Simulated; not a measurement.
# Fe: one candidate structure, part 3 of 3

Aim: relax Fe from this start, structure listed in a database for this formula (Fmmm, No. 69), and see where it ends.

DFT PBEsol, scalar-relativistic, plane waves, PAW. The steps go on from the part before.

**4. Full relaxation (candidate A)**

input.yaml reads:

```yaml
crystal:
  lattice:
    - [-1.3902231764, 1.3902231764, 1.3902231764]
    - [1.3902231764, -1.3902231764, 1.3902231764]
    - [1.3902231764, 1.3902231764, -1.3902231764]
  atoms:
    - { symbol: Fe, position: [0.0, 0.0, 0.0], spin: 2.24 }
basis:
  ecutwfc: 420
kpoints:
  mp_grid: { grid: [20, 20, 20] }
hamiltonian:
  xc: pbesol
scf:
  occupations: { method: gaussian, width: 0.1 }
output:
  forces: true
  stress: true
  eigenvalues: true
  populations: true
magnetization:
  spin_polarized: true
relax:
  adjacent_minimum: "off"
  f_tol: 0.01
  max_steps: 80
  cell: { stress_tol: 0.05 }
```

Standard output:

```text
Warning: RAYON_NUM_THREADS=1 ignored (pool sized by the plan → 1); use --threads N
Engine: dft, x86_64-unknown-linux-gnu
Pseudopotentials: kind: paw
Pseudopotential: Fe, paw, valence charge 16, recommended cutoff 420 eV (normal), Fe.paw
Functional definition: PBEsol
  exchange = pbesol_x
  correlation = pbesol_c
Crystal: 1 atoms, lattice volume = 10.748 Å³
Basis set: ecut = 420 eV, 201 PW (Γ), exchange–correlation on 36×36×36 points (8 copies of the dense FFT grid, shifted against one another)
Bands: 14, of which v1, the nominal top of the filled ones, is band 8 counted from 1 (7 counted from 0)
Symmetry: 48 space group operations
Space group: Im-3m (ITA 229), of the structure as read, at distance tolerance 2.2e-5 Å
Magnetic group: BNS 229.140 (UNI 1642), of the structure as read, at distance tolerance 2.2e-5 Å
k-points: 256 of 8000
Non-local potential: Fe, projectors of the file, l = 0: 3, l = 1: 2, l = 2: 3, l = 3: 1
PAW form: soft (Blöchl's): semilocal exchange-correlation on the pseudo side does not see the compensation charge
PAW frozen core: Fe, regenerated for the run's functional, and the local potential with it (the file was generated under x = pbe(κ = 0.804, μ = 0.2195149727645171), c = pbe(β = 0.06672455060314922))
PAW one-centre angular grid: Fe, 590 points (default); XC on 64 Gauss nodes
Initial density: superposition of atomic densities (chi_scale 0.1, normalization cell)
Starting moments: Σ|m| = 2.24 μB on 1 of 1 site
Initial wavefunctions: pseudopotential atomic-orbital guess
Functional: x = pbesol(κ = 0.804, μ = 0.12345679012345678), c = pbesol(β = 0.046)
SCF iter   1: F=—  HF=-4449.098271 eV  |F-HF|=—  |Δ(HF+E_count)|=         —  Δρ=1.05e-1 (↑8.10e-2 ↓1.05e-1)  dr2=2.26e0  dr2_m=7.37e-2  M=2.039 μB ∫|m|=2.061 μB  β_m=0.30  ethr=3.10e-3  ⟨swp⟩=4.8  Hψ=34739  notcnv=0
Mixer restart at iter 1: flushing history
preconditioner: auto → none  [metal: Δε(μ)=0.012 eV  Ē_g=15.026 eV  σ=0.100 eV  W_gap=0.06  n_scr=0 (ndim 8)  ℏωp=32.0 eV  f_vac=0.000  D(μ)=0.75/eV (n_scr^D=12)]
SCF iter   2: F=—  HF=-4448.156362 eV  |F-HF|=—  |Δ(HF+E_count)|=   9.42e-1  Δρ=4.08e-2 (↑4.08e-2 ↓2.50e-2)  dr2=3.25e-2  dr2_m=9.41e-2  M=2.103 μB ∫|m|=2.147 μB  β_m=0.29  ethr=3.10e-3  ⟨swp⟩=3.6  Hψ=18362  notcnv=0  defer=623
SCF iter   3: F=—  HF=-4448.409581 eV  |F-HF|=—  |Δ(HF+E_count)|=         —  Δρ=2.55e-2 (↑2.55e-2 ↓2.27e-2)  dr2=4.21e-3  dr2_m=5.41e-2  M=2.101 μB ∫|m|=2.153 μB  β_m=0.29  ethr=2.03e-4  ⟨swp⟩=2.5  Hψ=14449  notcnv=0  defer=624
Mixer restart at iter 3: flushing history
SCF iter   4: F=—  HF=-4448.581313 eV  |F-HF|=—  |Δ(HF+E_count)|=   1.72e-1  Δρ=1.85e-2 (↑1.85e-2 ↓1.60e-2)  dr2=3.34e-3  dr2_m=2.75e-2  M=2.091 μB ∫|m|=2.150 μB  β_m=0.61  ethr=2.63e-5  ⟨swp⟩=2.1  Hψ=13395  notcnv=0  defer=624
SCF iter   5: F=—  HF=-4448.839390 eV  |F-HF|=—  |Δ(HF+E_count)|=   2.58e-1  Δρ=5.14e-3 (↑5.14e-3 ↓2.01e-3)  dr2=3.23e-3  dr2_m=6.04e-4  M=2.080 μB ∫|m|=2.156 μB  β_m=0.80  ethr=2.09e-5  ⟨swp⟩=2.3  Hψ=14019  notcnv=0  defer=624
SCF iter   6: F=—  HF=-4448.853150 eV  |F-HF|=—  |Δ(HF+E_count)|=   1.38e-2  Δρ=1.22e-2 (↑1.22e-2 ↓4.31e-3)  dr2=1.83e-2  dr2_m=1.65e-3  M=2.064 μB ∫|m|=2.144 μB  β_m=0.54  ethr=2.02e-5  ⟨swp⟩=2.0  Hψ=15970  notcnv=0  defer=618  recentre
SCF iter   7: F=—  HF=-4448.850604 eV  |F-HF|=—  |Δ(HF+E_count)|=   2.55e-3  Δρ=9.67e-4 (↑9.67e-4 ↓4.07e-4)  dr2=1.57e-4  dr2_m=9.15e-6  M=2.076 μB ∫|m|=2.156 μB  β_m=0.53  ethr=2.02e-5  ⟨swp⟩=2.1  Hψ=14567  notcnv=0  defer=622
SCF iter   8: F=—  HF=-4448.850762 eV  |F-HF|=—  |Δ(HF+E_count)|=   1.57e-4  Δρ=2.34e-4 (↑2.34e-4 ↓1.01e-4)  dr2=7.84e-6  dr2_m=9.44e-7  M=2.075 μB ∫|m|=2.156 μB  β_m=0.76  ethr=9.83e-7  ⟨swp⟩=1.8  Hψ=8974  notcnv=0  defer=620
SCF iter   9: F=—  HF=-4448.850790 eV  |F-HF|=—  |Δ(HF+E_count)|=   2.82e-5  Δρ=1.85e-5 (↑1.73e-5 ↓1.85e-5)  dr2=6.72e-9  dr2_m=2.56e-8  M=2.075 μB ∫|m|=2.156 μB  β_m=0.70  ethr=4.90e-8  ⟨swp⟩=2.5  Hψ=10405  notcnv=0  defer=620
SCF iter  10: F=—  HF=-4448.850790 eV  |F-HF|=—  |Δ(HF+E_count)|=   2.78e-8  Δρ=1.03e-5 (↑3.87e-6 ↓1.03e-5)  dr2=1.15e-8  dr2_m=1.78e-9  M=2.075 μB ∫|m|=2.156 μB  β_m=0.85  ethr=4.20e-11  ⟨swp⟩=2.1  Hψ=11186  notcnv=0  defer=620
SCF iter  11: F=-4448.850790 eV  HF=-4448.850790 eV  |F-HF|=9.09e-13  |Δ(HF+E_count)|=   3.22e-8  Δρ=6.40e-7 (↑6.40e-7 ↓6.32e-7)  dr2=2.07e-11  dr2_m=2.69e-11  M=2.075 μB ∫|m|=2.156 μB  ethr=4.20e-11  ⟨swp⟩=5.1  Hψ=27743  notcnv=0
SCF 1 converged in 11 iterations: F = -4448.850790 eV  dr2 = 2.07e-11
relax step   1: F+E_penalty+E_count = -4448.85079006 eV  Δ(F+E_penalty+E_count) = +0.000e0 eV  max|allowed force component| = 0.000e0 eV/Å  Δτ_max = 0.0000 Å  P = +1.367 GPa  Ω = 10.748 Å³  (11 SCF iters, dr2 threshold 1.00e-7 eV, accepted)
Crystal: 1 atoms, lattice volume = 10.783 Å³
Initial density: handed on by an earlier stage of this run
Starting moments: Σ|m| = 2.24 μB on 1 of 1 site; this step starts from the density that it was given
Initial wavefunctions: those handed on with the density
iter 1 solved again at ethr=1.02e-6 eV; its pass at ethr=3.10e-3 eV (dr2=1.64e-4 eV) is discarded
SCF iter   1: F=—  HF=-4448.851009 eV  |F-HF|=—  |Δ(HF+E_count)|=         —  Δρ=1.37e-3 (↑1.37e-3 ↓2.80e-4)  dr2=1.59e-4  dr2_m=4.40e-5  M=2.080 μB ∫|m|=2.162 μB  β_m=0.65  ethr=1.02e-6  ⟨swp⟩=2.0  Hψ=42143  notcnv=0
preconditioner: auto → none  [metal: Δε(μ)=0.009 eV  Ē_g=15.570 eV  σ=0.100 eV  W_gap=0.05  n_scr=0 (ndim 8)  ℏωp=32.0 eV  f_vac=0.000  D(μ)=0.77/eV (n_scr^D=12)]
SCF iter   2: F=—  HF=-4448.851009 eV  |F-HF|=—  |Δ(HF+E_count)|=   1.73e-7  Δρ=1.15e-3 (↑1.15e-3 ↓6.68e-4)  dr2=2.04e-4  dr2_m=6.00e-6  M=2.077 μB ∫|m|=2.159 μB  β_m=0.32  ethr=9.94e-7  ⟨swp⟩=2.1  Hψ=10895  notcnv=0
SCF iter   3: F=—  HF=-4448.850951 eV  |F-HF|=—  |Δ(HF+E_count)|=   5.84e-5  Δρ=2.09e-4 (↑1.43e-4 ↓2.09e-4)  dr2=4.27e-7  dr2_m=2.75e-6  M=2.078 μB ∫|m|=2.160 μB  β_m=0.59  ethr=9.94e-7  ⟨swp⟩=2.5  Hψ=10101  notcnv=0
SCF iter   4: F=—  HF=-4448.850973 eV  |F-HF|=—  |Δ(HF+E_count)|=   2.23e-5  Δρ=7.60e-5 (↑4.93e-5 ↓7.60e-5)  dr2=1.31e-6  dr2_m=3.17e-8  M=2.079 μB ∫|m|=2.160 μB  β_m=0.79  ethr=2.67e-9  ⟨swp⟩=2.1  Hψ=11413  notcnv=0
SCF iter   5: F=—  HF=-4448.850979 eV  |F-HF|=—  |Δ(HF+E_count)|=   6.48e-6  Δρ=1.69e-5 (↑1.69e-5 ↓1.02e-5)  dr2=4.06e-9  dr2_m=1.43e-8  M=2.079 μB ∫|m|=2.161 μB  β_m=0.76  ethr=2.67e-9  ⟨swp⟩=2.0  Hψ=11317  notcnv=0
SCF iter   6: F=—  HF=-4448.850979 eV  |F-HF|=—  |Δ(HF+E_count)|=   7.36e-8  Δρ=1.21e-5 (↑1.21e-5 ↓6.89e-6)  dr2=2.53e-8  dr2_m=1.13e-9  M=2.079 μB ∫|m|=2.161 μB  β_m=0.88  ethr=2.54e-11  ⟨swp⟩=2.3  Hψ=10830  notcnv=0
SCF iter   7: F=-4448.850979 eV  HF=-4448.850979 eV  |F-HF|=9.09e-10  |Δ(HF+E_count)|=   1.00e-7  Δρ=2.27e-6 (↑2.27e-6 ↓1.51e-6)  dr2=1.11e-9  dr2_m=2.22e-11  M=2.079 μB ∫|m|=2.161 μB  ethr=2.54e-11  ⟨swp⟩=2.0  Hψ=22266  notcnv=0
SCF 2 converged in 7 iterations: F = -4448.850979 eV  dr2 = 1.11e-9
relax step   2: F+E_penalty+E_count = -4448.85097939 eV  Δ(F+E_penalty+E_count) = -1.893e-4 eV  max|allowed force component| = 0.000e0 eV/Å  Δτ_max = 0.0000 Å  P = +0.579 GPa  Ω = 10.783 Å³  energy of the carried Pulay correction = -2.458e-5 eV  (7 SCF iters, dr2 threshold 1.00e-7 eV, accepted)
Crystal: 1 atoms, lattice volume = 10.809 Å³
iter 1 solved again at ethr=5.57e-7 eV; its pass at ethr=3.10e-3 eV (dr2=8.92e-5 eV) is discarded
SCF iter   1: F=—  HF=-4448.851026 eV  |F-HF|=—  |Δ(HF+E_count)|=         —  Δρ=1.03e-3 (↑1.03e-3 ↓2.07e-4)  dr2=8.65e-5  dr2_m=2.59e-5  M=2.082 μB ∫|m|=2.165 μB  β_m=0.65  ethr=5.57e-7  ⟨swp⟩=2.0  Hψ=42115  notcnv=0
preconditioner: auto → none  [metal: Δε(μ)=0.005 eV  Ē_g=15.539 eV  σ=0.100 eV  W_gap=0.03  n_scr=0 (ndim 8)  ℏωp=31.9 eV  f_vac=0.000  D(μ)=0.78/eV (n_scr^D=12)]
SCF iter   2: F=—  HF=-4448.851025 eV  |F-HF|=—  |Δ(HF+E_count)|=   6.14e-7  Δρ=8.52e-4 (↑8.52e-4 ↓4.90e-4)  dr2=1.11e-4  dr2_m=3.33e-6  M=2.080 μB ∫|m|=2.163 μB  β_m=0.32  ethr=5.40e-7  ⟨swp⟩=2.1  Hψ=10910  notcnv=0
SCF iter   3: F=—  HF=-4448.850994 eV  |F-HF|=—  |Δ(HF+E_count)|=   3.16e-5  Δρ=1.60e-4 (↑1.11e-4 ↓1.60e-4)  dr2=2.23e-7  dr2_m=1.66e-6  M=2.081 μB ∫|m|=2.164 μB  β_m=0.59  ethr=5.40e-7  ⟨swp⟩=2.5  Hψ=10093  notcnv=0
SCF iter   4: F=—  HF=-4448.851006 eV  |F-HF|=—  |Δ(HF+E_count)|=   1.20e-5  Δρ=5.60e-5 (↑3.53e-5 ↓5.60e-5)  dr2=7.00e-7  dr2_m=1.87e-8  M=2.081 μB ∫|m|=2.164 μB  β_m=0.80  ethr=1.40e-9  ⟨swp⟩=2.1  Hψ=11405  notcnv=0
SCF iter   5: F=—  HF=-4448.851009 eV  |F-HF|=—  |Δ(HF+E_count)|=   3.38e-6  Δρ=1.27e-5 (↑1.27e-5 ↓6.54e-6)  dr2=3.52e-9  dr2_m=7.07e-9  M=2.082 μB ∫|m|=2.164 μB  β_m=0.77  ethr=1.40e-9  ⟨swp⟩=2.0  Hψ=11315  notcnv=0
SCF iter   6: F=—  HF=-4448.851009 eV  |F-HF|=—  |Δ(HF+E_count)|=   2.65e-8  Δρ=8.59e-6 (↑8.59e-6 ↓4.91e-6)  dr2=1.29e-8  dr2_m=5.72e-10  M=2.081 μB ∫|m|=2.164 μB  β_m=0.89  ethr=2.20e-11  ⟨swp⟩=2.0  Hψ=9426  notcnv=0
SCF iter   7: F=-4448.851009 eV  HF=-4448.851009 eV  |F-HF|=4.79e-10  |Δ(HF+E_count)|=   4.97e-8  Δρ=1.66e-6 (↑1.66e-6 ↓1.09e-6)  dr2=5.83e-10  dr2_m=1.23e-11  M=2.082 μB ∫|m|=2.164 μB  ethr=2.20e-11  ⟨swp⟩=1.6  Hψ=21319  notcnv=0
SCF 3 converged in 7 iterations: F = -4448.851009 eV  dr2 = 5.83e-10
relax step   3: F+E_penalty+E_count = -4448.85100906 eV  Δ(F+E_penalty+E_count) = -2.968e-5 eV  max|allowed force component| = 0.000e0 eV/Å  Δτ_max = 0.0000 Å  P = +0.009 GPa  Ω = 10.809 Å³  energy of the carried Pulay correction = -4.272e-5 eV  (7 SCF iters, dr2 threshold 1.00e-7 eV, accepted)
Initial wavefunctions: pseudopotential atomic-orbital guess (no wavefunctions were taken with the density)
iter 1 solved again at ethr=4.99e-10 eV; its pass at ethr=3.10e-3 eV (dr2=7.98e-8 eV) is discarded
SCF iter   1: F=—  HF=-4448.851051 eV  |F-HF|=—  |Δ(HF+E_count)|=         —  Δρ=1.45e-5 (↑1.45e-5 ↓1.10e-5)  dr2=3.48e-8  dr2_m=8.47e-10  M=2.081 μB ∫|m|=2.164 μB  β_m=0.65  ethr=4.99e-10  ⟨swp⟩=3.8  Hψ=59616  notcnv=0
preconditioner: auto → none  [metal: Δε(μ)=0.006 eV  Ē_g=15.535 eV  σ=0.100 eV  W_gap=0.03  n_scr=0 (ndim 8)  ℏωp=31.9 eV  f_vac=0.000  D(μ)=0.78/eV (n_scr^D=12)]
SCF iter   2: F=—  HF=-4448.851051 eV  |F-HF|=—  |Δ(HF+E_count)|=   2.03e-9  Δρ=1.27e-5 (↑1.27e-5 ↓4.10e-6)  dr2=1.81e-8  dr2_m=2.14e-9  M=2.082 μB ∫|m|=2.164 μB  β_m=0.38  ethr=2.18e-10  ⟨swp⟩=2.3  Hψ=10011  notcnv=0
SCF iter   3: F=—  HF=-4448.851051 eV  |F-HF|=—  |Δ(HF+E_count)|=   4.22e-9  Δρ=2.69e-6 (↑2.01e-6 ↓2.69e-6)  dr2=6.72e-10  dr2_m=4.90e-11  M=2.082 μB ∫|m|=2.164 μB  β_m=0.48  ethr=1.13e-10  ⟨swp⟩=2.5  Hψ=10312  notcnv=0
SCF iter   4: F=—  HF=-4448.851051 eV  |F-HF|=—  |Δ(HF+E_count)|=   3.38e-9  Δρ=7.01e-7 (↑7.01e-7 ↓5.92e-7)  dr2=1.18e-10  dr2_m=4.55e-12  M=2.082 μB ∫|m|=2.164 μB  β_m=0.74  ethr=4.20e-12  ⟨swp⟩=2.0  Hψ=10300  notcnv=0
SCF iter   5: F=—  HF=-4448.851051 eV  |F-HF|=—  |Δ(HF+E_count)|=   2.10e-9  Δρ=3.50e-7 (↑3.50e-7 ↓2.80e-7)  dr2=3.13e-11  dr2_m=4.60e-13  M=2.082 μB ∫|m|=2.164 μB  β_m=0.87  ethr=1.00e-12  ⟨swp⟩=2.1  Hψ=10706  notcnv=0
SCF iter   6: F=—  HF=-4448.851051 eV  |F-HF|=—  |Δ(HF+E_count)|=  2.15e-10  Δρ=7.44e-8 (↑7.42e-8 ↓7.44e-8)  dr2=1.81e-12  dr2_m=3.16e-14  M=2.082 μB ∫|m|=2.164 μB  β_m=0.93  ethr=1.00e-12  ⟨swp⟩=2.3  Hψ=9068  notcnv=0
SCF iter   7: F=-4448.851051 eV  HF=-4448.851051 eV  |F-HF|=0.00e0  |Δ(HF+E_count)|=  1.27e-11  Δρ=5.16e-8 (↑5.16e-8 ↓3.51e-8)  dr2=5.35e-13  dr2_m=7.11e-15  M=2.082 μB ∫|m|=2.164 μB  ethr=1.00e-12  ⟨swp⟩=3.9  Hψ=26023  notcnv=0
SCF 4 converged in 7 iterations: F = -4448.851051 eV  dr2 = 5.35e-13
relax step   4: F+E_penalty+E_count = -4448.85105081 eV  Δ(F+E_penalty+E_count) = -4.174e-5 eV  max|allowed force component| = 0.000e0 eV/Å  Δτ_max = 0.0000 Å  P = +0.016 GPa  Ω = 10.809 Å³  stress off target by 1.62e-2 GPa  SCF on the basis re-selected at this cell (its energy is not comparable with the rows above)  (7 SCF iters)
basis re-selected at this cell: Δ(F+E_penalty+E_count) = -4.174e-5 eV, ΔP = +0.007 GPa vs the last step (what re-selecting the basis moved, of the pressure what is left beyond the Pulay correction that the steps carried, after the strain that the cell walked since its last selection, with what the two solves' SCF thresholds leave and, on support functions, any second-order correction that the steps lacked; it is no measure of the basis error at this ecutwfc). This SCF's stress stands 1.62e-2 GPa from its target on what of the cell is left free (relax.cell.stress_tol is 5.00e-2 GPa) and its largest allowed force component is 0.00e0 eV/Å (relax.f_tol is 1.00e-2 eV/Å): within both
SCF converged after 7 iterations
Magnetization: 2.0815 μB (9.0408 up, 6.9592 down)
Absolute magnetization: 2.1641 μB (∫|ρ↑−ρ↓|, with the PAW one-centre terms)
Spin contamination: 0.0276 ħ² per cell (⟨S²⟩ above its minimum at these occupations)
Per-site moments (μB) at R_I (Å): [(2.106974412742793, 0.9951607648820658)]
Free energy (F): -4448.851051 eV
Harris-Foulkes:  -4448.851051 eV  (|F-HF|=0.00e0)
Internal energy: -4448.847174 eV  (E = F + TS)
E sigma→0 (E₀):  -4448.849112 eV
Entropy (-TS):   -0.003877 eV (-3.877 meV/atom)
Fermi energy:    19.563051 eV
--- Per-component energies (eV) ---
  E_band       = -195.974685
  E_kinetic    = 352.263529
  E_local      = -2002.015522  (includes V_loc(G=0)·N_el)
  E_nonlocal   = 218.891917
  E_hartree    = 841.925375
  E_xc         = -117.759119
  E_vxc        = -152.285129  (∫ρ·V_xc dr)
  E_paw        = -1334.463396  (= ΣΔE_a)
  E_vpaw       = -296.681051  (= ΣTr[D̂ρ^β])
  E_aug_tail   = 0.000777  (compensation charges beyond the density's cutoff)
  E_ewald      = -2407.869937
  E_core_change = 0.179202  (= ΣΔE_core)
  E_smearing   = -0.003877  (= −TS)
  E_closure    = -0.000000  (closes the sum)
  Σ components = -4448.851051   (vs F -4448.851051, Δ=0.00e0)
--- Forces (eV/Å), atoms counted from 1 ---
  atom   1  Fe    -0.00000000    -0.00000000    -0.00000000
  max |Σ_I F_I| component: 9.04e-32 eV/Å
--- Stress (GPa, compression-positive) ---
        0.016224      -0.000000       0.000000
       -0.000000       0.016224      -0.000000
       -0.000000      -0.000000       0.016224
  P = ⅓ Tr σ = 0.0162 GPa (0.162 kbar)
--- Band table (eV; the first three rows and the last of 512) ---
  k-point 0 ↑: bands = ["-68.2846", "-34.1604", "-34.1604", "-34.1604", "10.6341", "17.1407", "17.1407", "17.1407", "18.5091", "18.5091", "44.2273", "44.2273", "44.2273", "50.0890"]
  k-point 1 ↑: bands = ["-68.2822", "-34.1729", "-34.1645", "-34.1604", "10.7426", "17.1091", "17.1382", "17.2015", "18.4764", "18.5116", "43.6406", "44.1155", "44.1964", "49.6504"]
  k-point 2 ↑: bands = ["-68.2751", "-34.2090", "-34.1763", "-34.1604", "11.0629", "17.0182", "17.1226", "17.3803", "18.3965", "18.5195", "42.1733", "43.7011", "44.1144", "49.1242"]
  k-point 255 ↓: bands = ["-65.6270", "-32.1100", "-32.1100", "-32.1100", "16.0725", "16.0725", "21.8775", "21.8775", "21.8775", "29.9860", "29.9860", "29.9860", "36.8055", "36.8055"]
--- Relaxed structure (3 steps of the walk, 3 accepted, 1 SCFs on fresh bases) ---
  F+E_penalty+E_count = -4448.85105081 eV   max|allowed force component| = 0.000e0 eV/Å   (the final SCF, on the basis selected at the relaxed cell)
  cell:  # Å, volume = 10.8090 Å³
    - [-1.3928638436160354, 1.3928638436160354, 1.3928638436160354]
    - [1.3928638436160354, -1.3928638436160354, 1.3928638436160354]
    - [1.3928638436160354, 1.3928638436160354, -1.3928638436160354]
  atoms:
    - { symbol: Fe, position: [0.0, 0.0, 0.0] }
--- Löwdin populations: 1 site ---
  site symbol       q [e]    m [muB]
     0     Fe     15.7827     2.1378
  spilling = 0.013583 (of n_electrons = 16.000000)
```

Wall time 16 s (1 thread of an x86-64 CPU, shared host); peak memory 0.46 GiB.

Relaxation path:

```
step  energy from step 1 (eV/cell)  largest force component (eV/Å)  pressure (GPa)  volume (Å³)
   1                        0.0000                          0.0000            1.37        10.75
   2                       -0.0002                          0.0000            0.58        10.78
   3                       -0.0002                          0.0000            0.01        10.81
   4                       -0.0003                          0.0000            0.02        10.81
```

Step 1 is the start. Step 4 repeats the geometry before it on a plane-wave basis chosen anew for that cell, so its energy need not be comparable with the rows above.

Lengths and angles in the start's conventional setting:

|  | before | after | change |
| --- | --- | --- | --- |
| a (Å) | 2.780 | 2.786 | +0.2 % |
| b (Å) | 2.780 | 2.786 | +0.2 % |
| c (Å) | 2.780 | 2.786 | +0.2 % |
| volume (Å³/atom) | 10.75 | 10.81 | +0.6 % |
| shortest distance (Å) | 2.408 | 2.413 | +0.2 % |
| space group (0.01 Å) | Im-3m | Im-3m | same |

The run keeps the 48 symmetry operations of the start, so it could not have lowered the symmetry.

Per atom:

```
atom  moment in the atom's sphere (μB)  Löwdin electrons
 Fe1                              2.11             15.78
```

The Löwdin counts miss 0.22 of the 16 electrons, which the atomic orbitals do not span, so they are no charges.

**5. Ranking**

This closing draws on all 3 parts. Changes of volume or cell count from the first structure of part 1.

Rows marked E are candidates relaxed earlier by the same steps.

```
candidate                                                             start  space group at the end  atoms  volume (Å³/atom)  energy above the lowest (meV/atom)  gap on the mesh (eV)  largest moment (μB)
        A    structure listed in a database for this formula (Fmmm, No. 69)                   Im-3m      1             10.81                                 0.0                  0.00                 2.11
       E1  structure listed in a database for this formula (Im-3m, No. 229)                   Im-3m      1             10.81                                 0.0                  0.00                 2.11
```

**Reading.** A and E1 end within 0.1 meV/atom of each other in the same space group, most likely the same structure. Other structures, not tried here, may lie lower. Candidate A ended in another space group than at the start: Fmmm to Im-3m.
